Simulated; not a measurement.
The system is EuMg2Fe.

```
CELL_PARAMETERS angstrom
4.84177 0.00000 0.00000
-2.42088 4.19309 0.00000
0.00000 0.00000 5.13784
ATOMIC_POSITIONS crystal
Eu 0.00000 0.00000 0.50000
Fe 0.00000 0.00000 0.00000
Mg 0.33333 0.66667 0.02156
Mg 0.66667 0.33333 0.97844
```

The cell comes from a database or a generator and needn't be the stable form of this composition.

Base run:

| Quantity | Value |
| --- | --- |
| Program | unnamed code |
| Functional | PBE |
| Potentials or basis | built-in PAW |
| Cutoff | 420 eV (not typed: the program's choice for these potentials) |
| k mesh | 6 × 6 × 5 |
| Occupations | gaussian, width 0.02 eV |
| Spin | collinear spin, ferromagnetic start |
| Starting moments | [7.0, 3.0, 0.0, 0.0] μB |

Its results: band gap on the k mesh none (metal or under the smearing width); pressure -0.2 GPa; net moment 5.25 μB per cell; site moments Eu +6.57; Fe -2.01; Mg +0.03 μB; largest force 0.053 eV/Å.

Problem. The run is repeated on the same cell with these changes: functional from PBE to PBEsol; occupations from gaussian, width 0.02 eV to gaussian, width 0.05 eV. What comes out?

Solution. Band gap on the k mesh none (metal or under the smearing width); pressure -2.0 GPa; net moment 5.16 μB per cell; site moments Eu +6.56; Fe -2.02; Mg +0.03 μB; largest force 0.044 eV/Å.

Caveats: spin-orbit coupling is left out, which moves the levels of the heavy elements; without U or exact exchange the f levels are misplaced, which can close gaps and shift moments and volumes; the starting moments weren't kept; the PAW data sets come from PBE, with cores solved anew for the run's functional, which leaves a small shift of forces and pressure (some runs).

Wall time of the runs with 4 atoms in the input: PBEsol single point, 37 s; PBE single point, 6.3 min. They ran on one thread of Intel Xeon at 2.3 GHz. Launch command: `dft run input.yaml --threads 1 --pin off --max-ram 3584MiB --backend cpu --events-out ev --progress --plain --runs-dir out`. Each time covers all that its run computed. The hosts were shared, and the program was a development build.
